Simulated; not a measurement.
# AlCu(001) (C2/m bulk, slab 10 Å thick): what a tunnelling microscope would see

Aim: relax AlCu(001) (C2/m bulk, slab 10 Å thick), then simulate its STM images at several biases.

Computed with an electronic-structure code (DFT PBEsol, scalar-relativistic, plane waves, PAW, unless a step's input says otherwise).

### Step 1. The system as given

The structure is monoclinic, space group Cm (No. 8). Conventional cell: a = 12.065 Å, b = 4.105 Å, c = 27.499 Å, α = 90.00°, β = 90.00°, γ = 90.00°. Cu (site symmetry m) is surrounded by 3 Al at 2.47 to 2.59 Å and 2 Cu at 2.53 to 2.57 Å. Around Al (site symmetry m) lie 5 Cu at 2.54 to 2.68 Å and 2 Al at 2.90 Å. Al (site symmetry m) is surrounded by 7 Cu at 2.47 to 2.73 Å. Cu (site symmetry m) has 5 Al at 2.42 to 2.68 Å and 4 Cu at 2.53 to 2.65 Å as nearest neighbours. Cu (site symmetry m) is surrounded by 7 Al at 2.54 to 2.73 Å and 4 Cu at 2.57 to 2.65 Å. Al (site symmetry m) has 6 Cu at 2.42 to 2.58 Å as nearest neighbours. Cu (site symmetry m) has 6 Al at 2.41 to 2.68 Å and 4 Cu at 2.53 to 2.65 Å as nearest neighbours. Only part of the 20 independent sites is listed.

Structure file:

```
Cu Al
1.0
     4.10500    0.00000    0.00000
    -2.05250    6.03267    0.00000
     0.00000    0.00000   27.49917
Cu Al
10 10
Direct
  0.32825 0.65651 0.30910
  0.16154 0.32308 0.36514
  0.36566 0.73131 0.40100
  0.61911 0.23822 0.42325
  0.82322 0.64645 0.45910
  0.65651 0.31302 0.51514
  0.48979 0.97959 0.57119
  0.69391 0.38782 0.60704
  0.94736 0.89472 0.62929
  0.15148 0.30296 0.66514
  0.53151 0.06302 0.33939
  0.78346 0.56691 0.35505
  0.99238 0.98476 0.41212
  0.20131 0.40262 0.46920
  0.45326 0.90651 0.48486
  0.85976 0.71953 0.54543
  0.11171 0.22342 0.56109
  0.32064 0.64127 0.61817
  0.52956 0.05913 0.67524
  0.78151 0.56302 0.69090
```

Slab cut from the bulk at the bulk's listed lattice constants, lower half held.

### Step 2. Relaxing the atoms

File input.yaml:

```yaml
crystal:
  lattice:
    - [4.105, 0.0, 0.0]
    - [-2.0525, 6.03266933, 0.0]
    - [0.0, 0.0, 27.499166588]
  atoms:
    - { symbol: Cu, position: [0.32825469, 0.65650939, 0.3091002766] }
    - { symbol: Al, position: [0.53150813, 0.06301627, 0.3393887308] }
    - { symbol: Al, position: [0.78345549, 0.56691098, 0.3550480777] }
    - { symbol: Cu, position: [0.16153997, 0.32307994, 0.3651442291] }
    - { symbol: Cu, position: [0.36565629, 0.73131257, 0.4009958788] }
    - { symbol: Al, position: [0.99238204, 0.98476408, 0.4121222493] }
    - { symbol: Cu, position: [0.61910779, 0.23821559, 0.4232486301] }
    - { symbol: Cu, position: [0.82322411, 0.64644822, 0.4591002694] }
    - { symbol: Al, position: [0.20130859, 0.40261718, 0.4691964312] }
    - { symbol: Al, position: [0.45325595, 0.90651189, 0.4848557678] }
    - { symbol: Cu, position: [0.65650939, 0.31301877, 0.5151442322] }
    - { symbol: Al, position: [0.85976283, 0.71952565, 0.5454326967] }
    - { symbol: Al, position: [0.11171018, 0.22342037, 0.5610920333] }
    - { symbol: Cu, position: [0.48979466, 0.97958933, 0.5711881847] }
    - { symbol: Cu, position: [0.69391098, 0.38782196, 0.6070398344] }
    - { symbol: Al, position: [0.32063673, 0.64127347, 0.6181662152] }
    - { symbol: Cu, position: [0.94736249, 0.89472498, 0.6292925857] }
    - { symbol: Cu, position: [0.1514788, 0.30295761, 0.6651442354] }
    - { symbol: Al, position: [0.52956328, 0.05912657, 0.6752403867] }
    - { symbol: Al, position: [0.78151064, 0.56302128, 0.6908997234] }
basis:
  ecutwfc: 420.0
  fft_grid_basis: typed
kpoints:
  mp_grid: { grid: [7, 5, 1] }
hamiltonian:
  xc: pbesol
scf:
  occupations: { method: gaussian, width: 0.1 }
output:
  forces: true
  eigenvalues: true
efield:
  axis: 3
  dipole_correction: true
  ramp_width: 0.04
relax:
  adjacent_minimum: "off"
  f_tol: 0.04
  max_steps: 40
  constraints: [{ sites: [0, 1, 2, 3, 4, 5, 6, 7, 8, 9] }]
```

Command:

```sh
$ dft run input.yaml --threads 2 --pin off --max-ram 4423MiB --backend cpu --events-out ev --progress --plain --runs-dir out
```

The program printed:

```text
Warning: crystal.symmetry: narrowed to the stabiliser of the k-point mesh — unitary ops 2 → 1; excluded 1 operation that carries a point of the 7×5×1 mesh (shift [0, 0, 0]) off the mesh (the run samples exactly the mesh kpoints.mp_grid names, as under crystal.symmetry.detect: false, and its converged state has the mesh's symmetry, not the crystal's; ε∞, the Born charges and the force constants of a linear response (`dielectric:` by the response, `phonons.method: dfpt`) are averaged over those of the crystal's operations that the state keeps within a tolerance, where `mesh_tensors`, `unaveraged_element` or `gamma_mean_max_change_ev_ang2` stands beside them; a row that `dielectric.field_direction` solves alone is averaged likewise, with nothing beside; a Γ-centred mesh of equal divisions is mapped onto itself by every operation and keeps the whole group, as does a half-shifted one under kpoints.further_shifts: images)
Warning: RAYON_NUM_THREADS=2 ignored (pool sized by the plan → 2); use --threads N
Engine: dft, x86_64-unknown-linux-gnu
Pseudopotentials: kind: paw
Pseudopotential: Cu, paw, valence charge 19, recommended cutoff 420 eV (normal), Cu.paw
Pseudopotential: Al, paw, valence charge 3, recommended cutoff 420 eV (normal), Al.paw
Functional definition: PBEsol
  exchange = pbesol_x
  correlation = pbesol_c
Crystal: 20 atoms, lattice volume = 680.992 Å³
Basis set: ecut = 420 eV, 13285 PW (Γ), exchange–correlation on 60×90×384 points (8 copies of the dense FFT grid, shifted against one another)
Bands: 132, of which v1, the nominal top of the filled ones, is band 110 counted from 1 (109 counted from 0)
Symmetry: 1 space group operations
k-points: 18 of 35 (time reversal used)
Non-local potential: Cu, projectors of the file, l = 0: 3, l = 1: 2, l = 2: 3, l = 3: 1
Non-local potential: Al, projectors of the file, l = 0: 2, l = 1: 2, l = 2: 1
PAW form: soft (Blöchl's): semilocal exchange-correlation on the pseudo side does not see the compensation charge
PAW frozen core: Cu, regenerated for the run's functional, and the local potential with it (the file was generated under x = pbe(κ = 0.804, μ = 0.2195149727645171), c = pbe(β = 0.06672455060314922))
PAW frozen core: Al, regenerated for the run's functional, and the local potential with it (the file was generated under x = pbe(κ = 0.804, μ = 0.2195149727645171), c = pbe(β = 0.06672455060314922))
PAW one-centre angular grid: Cu, 590 points (default); XC on 64 Gauss nodes
PAW one-centre angular grid: Al, 110 points (default); XC on 64 Gauss nodes
Initial density: superposition of atomic densities (neutral atoms: chi_scale 0, normalization atom), corrected by the library's trained network
Initial wavefunctions: pseudopotential atomic-orbital guess
Functional: x = pbesol(κ = 0.804, μ = 0.12345679012345678), c = pbesol(β = 0.046)
SCF iter   1: F=—  HF=-71131.921311 eV  |F-HF|=—  |Δ(HF+E_count)|=         —  Δρ=6.30e-3  dr2=5.41e-1  ethr=1.77e-3  p=0.026 e·Å  D=7.01e-3 V/Å  ΔV_dip=-0.19 eV  dr2_dipole=2.02e-1  V_vac-E_F(+/−)=4.25/4.44 eV  ⟨swp⟩=9.8  Hψ=10886  notcnv=0  defer=67
efield: sawtooth ramp at fractional position 0.9800 (placed from the atoms, in the widest stretch of the axis that holds none; the zero of the levels goes with the place), width 0.0400; the density the first Hamiltonian is built on has a dipole p = 0.026 e·Å; the dipole correction subtracts the counter field D = 7.01e-3 V/Å, which shifts the + side's vacuum level by -0.19 eV against the − side's; the planar-averaged density in the ramp window peaks in size at 7.8e-6 e/Å³
preconditioner: auto → LDOS  [metal: Δε(μ)=0.051 eV  Ē_g=6.711 eV  σ=0.100 eV  W_gap=0.28  n_scr=138 (ndim 8)  ℏωp=16.8 eV  f_vac=0.526  D(μ)=6.02/eV (n_scr^D=24)  β→1.0]
SCF iter   2: F=—  HF=-71132.122380 eV  |F-HF|=—  |Δ(HF+E_count)|=   2.01e-1  Δρ=1.56e-2  dr2=1.03e0  ethr=2.46e-4  p=0.025 e·Å  D=6.76e-3 V/Å  ΔV_dip=-0.19 eV  dr2_dipole=3.90e-2  V_vac-E_F(+/−)=4.31/4.50 eV  ⟨swp⟩=2.0  Hψ=4794  notcnv=0  defer=264
SCF iter   3: F=—  HF=-71131.960968 eV  |F-HF|=—  |Δ(HF+E_count)|=   1.61e-1  Δρ=7.93e-3  dr2=2.69e-1  ethr=2.46e-4  p=0.023 e·Å  D=6.15e-3 V/Å  ΔV_dip=-0.17 eV  dr2_dipole=1.06e-2  V_vac-E_F(+/−)=4.31/4.48 eV  ⟨swp⟩=2.0  Hψ=3290  notcnv=0  defer=264
SCF iter   4: F=—  HF=-71131.903564 eV  |F-HF|=—  |Δ(HF+E_count)|=   5.74e-2  Δρ=1.30e-3  dr2=7.57e-3  ethr=1.22e-4  p=0.016 e·Å  D=4.30e-3 V/Å  ΔV_dip=-0.12 eV  dr2_dipole=5.54e-6  V_vac-E_F(+/−)=4.31/4.43 eV  ⟨swp⟩=2.0  Hψ=3360  notcnv=0  defer=264
SCF iter   5: F=—  HF=-71131.902152 eV  |F-HF|=—  |Δ(HF+E_count)|=   1.41e-3  Δρ=4.11e-4  dr2=8.14e-4  ethr=3.44e-6  p=0.017 e·Å  D=4.39e-3 V/Å  ΔV_dip=-0.12 eV  dr2_dipole=4.85e-5  V_vac-E_F(+/−)=4.31/4.43 eV  ⟨swp⟩=3.2  Hψ=5911  notcnv=0  defer=259
SCF iter   6: F=—  HF=-71131.902096 eV  |F-HF|=—  |Δ(HF+E_count)|=   5.55e-5  Δρ=1.66e-4  dr2=1.88e-4  ethr=3.70e-7  p=0.015 e·Å  D=4.08e-3 V/Å  ΔV_dip=-0.11 eV  dr2_dipole=1.20e-5  V_vac-E_F(+/−)=4.32/4.43 eV  ⟨swp⟩=2.0  Hψ=3247  notcnv=0  defer=259
SCF iter   7: F=—  HF=-71131.902108 eV  |F-HF|=—  |Δ(HF+E_count)|=   1.20e-5  Δρ=1.58e-4  dr2=1.19e-4  ethr=8.57e-8  p=0.015 e·Å  D=3.95e-3 V/Å  ΔV_dip=-0.11 eV  dr2_dipole=3.13e-6  V_vac-E_F(+/−)=4.33/4.43 eV  ⟨swp⟩=2.0  Hψ=3233  notcnv=0  defer=259
SCF iter   8: F=-71131.902090 eV  HF=-71131.902091 eV  |F-HF|=1.14e-6  |Δ(HF+E_count)|=   1.69e-5  Δρ=2.34e-5  dr2=7.13e-6  ethr=1.82e-8  p=0.015 e·Å  D=3.91e-3 V/Å  ΔV_dip=-0.11 eV  dr2_dipole=1.70e-7  V_vac-E_F(+/−)=4.33/4.43 eV  ⟨swp⟩=18.1  Hψ=12848  notcnv=0
SCF 1 converged in 8 iterations: F = -71131.902090 eV  dr2 = 7.13e-6
relax step   1: F+E_penalty+E_count = -71131.90209033 eV  Δ(F+E_penalty+E_count) = +0.000e0 eV  max|allowed force component| = 7.462e-1 eV/Å  Δτ_max = 0.0000 Å  (8 SCF iters, dr2 threshold 4.00e-5 eV, accepted)
[... 13 lines left out ...]
relax step   2: F+E_penalty+E_count = -71132.09738584 eV  Δ(F+E_penalty+E_count) = -1.953e-1 eV  max|allowed force component| = 3.832e-1 eV/Å  Δτ_max = 0.1486 Å  (7 SCF iters, dr2 threshold 3.48e-5 eV, accepted)
[... 12 lines left out ...]
relax step   3: F+E_penalty+E_count = -71132.19779967 eV  Δ(F+E_penalty+E_count) = -1.004e-1 eV  max|allowed force component| = 1.671e-1 eV/Å  Δτ_max = 0.1965 Å  (9 SCF iters, dr2 threshold 9.18e-6 eV, accepted)
[... 14 lines left out ...]
relax step   4: F+E_penalty+E_count = -71132.20778970 eV  Δ(F+E_penalty+E_count) = -9.990e-3 eV  max|allowed force component| = 8.256e-2 eV/Å  Δτ_max = 0.0379 Å  (9 SCF iters, dr2 threshold 5.31e-6 eV, accepted)
[... 11 lines left out ...]
relax step   5: F+E_penalty+E_count = -71132.20952953 eV  Δ(F+E_penalty+E_count) = -1.740e-3 eV  max|allowed force component| = 1.525e-2 eV/Å  Δτ_max = 0.0158 Å  (8 SCF iters, accepted)
SCF converged after 8 iterations
Free energy (F): -71132.209530 eV
Harris-Foulkes:  -71132.209530 eV  (|F-HF|=3.61e-8)
Internal energy: -71132.181432 eV  (E = F + TS)
E sigma→0 (E₀):  -71132.195481 eV
Entropy (-TS):   -0.028098 eV (-1.405 meV/atom)
Fermi energy:    2.307697 eV
Dipole field:    D = 0.005309 V/Å  (p = 0.019978 e·Å, saw-weighted, corrected)
Work function:   Φ+ = 4.2944 eV   Φ− = 4.4404 eV
Levels:          The Fermi level and band energies are counted from a zero that moves with the ramp; work functions are not
--- Per-component energies (eV) ---
  E_band       = -6536.911968
  E_kinetic    = 3225.381524
  E_local      = -346279.921627  (includes V_loc(G=0)·N_el)
  E_nonlocal   = 3996.029698
  E_hartree    = 169232.485388
  E_xc         = -1282.740602
  E_vxc        = -1443.566026  (∫ρ·V_xc dr)
  E_paw        = -20793.201564  (= ΣΔE_a)
  E_vpaw       = -4499.982399  (= ΣTr[D̂ρ^β])
  E_aug_tail   = 0.002591  (compensation charges beyond the density's cutoff)
  E_efield     = 0.000053  (sawtooth field / dipole correction)
  E_vefield    = 0.090458  (∫n·V_field dr)
  E_ewald      = 120767.529696
  E_core_change = 2.253412  (= ΣΔE_core)
  E_smearing   = -0.028098  (= −TS)
  E_closure    = 0.000000  (closes the sum)
  Σ components = -71132.209530   (vs F -71132.209530, Δ=0.00e0)
--- Forces (eV/Å), atoms counted from 1 ---
  atom   1  Cu     0.00360991     0.31826213     0.81951956
  atom   2  Al     0.00410848     0.01521713    -0.22908091
  atom   3  Al    -0.01314748    -0.14926578     0.04372973
  atom   4  Cu     0.01273658     0.09820128     0.03691644
  atom   5  Cu    -0.00052105    -0.20296911     0.20850499
  atom   6  Al    -0.01250592     0.03624273    -0.18096999
  atom   7  Cu     0.00676788     0.08855169     0.22875039
  atom   8  Cu    -0.00712255    -0.05726412    -0.28718048
  atom   9  Al    -0.00044840    -0.02993724    -0.45931714
  atom  10  Al     0.00688269    -0.11837229    -0.17871132
  atom  11  Cu     0.00008316    -0.01092936     0.00560747
  atom  12  Al    -0.00037103     0.00897722    -0.00428252
  atom  13  Al     0.00039310    -0.00674909     0.00090507
  atom  14  Cu     0.00007081     0.00083973    -0.00071079
  atom  15  Cu    -0.00060577     0.01525403    -0.00241247
  atom  16  Al     0.00000382     0.00171592    -0.01189204
  atom  17  Cu     0.00062557     0.00033431     0.00035373
  atom  18  Cu     0.00010274    -0.00350673     0.01062916
  atom  19  Al    -0.00049239     0.00026745    -0.00683764
  atom  20  Al    -0.00016388    -0.00491367     0.00646318
  max |Σ_I F_I| component: 4.38e-5 eV/Å
--- Band table (eV; the first three rows and the last of 18) ---
  k-point 0: bands = ["-111.1322", "-111.0050", "-110.9907", "-110.9877", "-110.9876", "-110.8243", "-110.8210", "-110.7571", "-110.5474", "-109.8425", "-68.6615", "-68.6404", "-68.6296", "-68.5731", "-68.5532", "-68.5436", "-68.5331", "-68.5193", "-68.5112", "-68.5031", "-68.4833", "-68.4744", "-68.4652", "-68.4625", "-68.4425", "-68.4161", "-68.3682", "-68.3602", "-68.3385", "-68.3175", "-68.3050", "-68.2781", "-68.2427", "-68.2181", "-68.1277", "-68.0928", "-67.9666", "-67.4287", "-67.3737", "-67.3377", "-8.2058", "-7.5922", "-6.1384", "-4.7941", "-4.6217", "-4.2028", "-3.9573", "-3.8242", "-3.3231", "-3.0176", "-2.9050", "-2.7455", "-2.6825", "-2.5311", "-2.4838", "-2.3324", "-2.2767", "-2.1799", "-2.1676", "-2.1636", "-2.1509", "-2.0650", "-1.9902", "-1.9743", "-1.9557", "-1.9512", "-1.8716", "-1.8438", "-1.8123", "-1.7559", "-1.7385", "-1.6433", "-1.6135", "-1.4375", "-1.4255", "-1.3952", "-1.3819", "-1.3257", "-1.2347", "-1.1641", "-1.1390", "-1.1261", "-1.1182", "-1.0366", "-1.0229", "-0.9561", "-0.9363", "-0.9153", "-0.8740", "-0.8425", "-0.8040", "-0.7929", "-0.6901", "-0.5452", "-0.4563", "-0.3525", "-0.2627", "-0.2455", "-0.2363", "0.0066", "0.1621", "0.5747", "0.8492", "1.3400", "1.5336", "1.7534", "2.1720", "2.2931", "2.4026", "2.4860", "2.8005", "3.4622", "3.6897", "3.7242", "3.9808", "4.0616", "4.2301", "4.4041", "4.4762", "5.1088", "5.2100", "5.3583", "5.4021", "5.4792", "5.9788", "6.3245", "6.5886", "6.8028", "6.8472", "7.0368", "7.1104", "7.2266"]
[... 3 lines left out ...]
--- Relaxed structure (5 steps of the walk, 5 accepted, 0 SCFs on fresh bases) ---
  F+E_penalty+E_count = -71132.20952953 eV   max|allowed force component| = 1.525e-2 eV/Å
  atoms:
    - { symbol: Cu, position: [0.32825469499999993, 0.65650939, 0.3091002766] }
    - { symbol: Al, position: [0.5315081350000002, 0.06301627, 0.3393887308] }
    - { symbol: Al, position: [0.7834554900000001, 0.56691098, 0.3550480777000001] }
    - { symbol: Cu, position: [0.16153997, 0.32307994, 0.36514422910000005] }
    - { symbol: Cu, position: [0.3656562849999999, 0.73131257, 0.4009958788] }
    - { symbol: Al, position: [0.9923820400000001, 0.98476408, 0.4121222493] }
    - { symbol: Cu, position: [0.6191077950000001, 0.23821559000000003, 0.4232486301] }
    - { symbol: Cu, position: [0.8232241100000002, 0.6464482200000001, 0.4591002694] }
    - { symbol: Al, position: [0.20130858999999993, 0.4026171800000001, 0.46919643120000004] }
    - { symbol: Al, position: [0.453255945, 0.9065118900000001, 0.4848557678] }
    - { symbol: Cu, position: [0.6538632138013925, 0.3081158831816685, 0.5149064757389493] }
    - { symbol: Al, position: [0.8594504396462139, 0.7205228339300943, 0.5466090006402389] }
    - { symbol: Al, position: [0.10851990969997834, 0.21729448414356162, 0.5659502242386738] }
    - { symbol: Cu, position: [0.4836040064444442, 0.9680242007912787, 0.5722162443507803] }
    - { symbol: Cu, position: [0.6944984083174385, 0.3903809188725615, 0.6019756501663516] }
    - { symbol: Al, position: [0.3190117712047555, 0.638555380180627, 0.623548407519587] }
    - { symbol: Cu, position: [0.940788083620152, 0.8825551045645793, 0.6338558817686291] }
    - { symbol: Cu, position: [0.1423104164895932, 0.2866791564811654, 0.6631786999859807] }
    - { symbol: Al, position: [0.5321910349650343, 0.0665306877681267, 0.6651011904569307] }
    - { symbol: Al, position: [0.7588283792564713, 0.5203274016253702, 0.6882926144057994] }
```

It took 6.8 min on 2 threads of Intel Xeon 6975P-C (Granite Rapids), shared host; peak memory 2 GiB.

Relaxation path:

| step | energy from step 1 (eV/cell) | largest force component (eV/Å) |
| --- | --- | --- |
| 1 | 0.0000 | 0.7462 |
| 2 | -0.1953 | 0.3832 |
| 3 | -0.2957 | 0.1671 |
| 4 | -0.3057 | 0.0826 |
| 5 | -0.3074 | 0.0153 |

Step 1 is the start.

A dipole layer in the vacuum cancels the field that periodic copies would set up if the slab's two faces differ.

Atoms 1, 2, 3, 4, 5, 6, 7, 8, 9, 10, counted from 1, stay fixed.

From the log: work function 4.29 eV (top face), 4.44 eV (bottom face); dipole along +c 0.020 e·Å per cell.

(Part 1 of 2 ends here.)
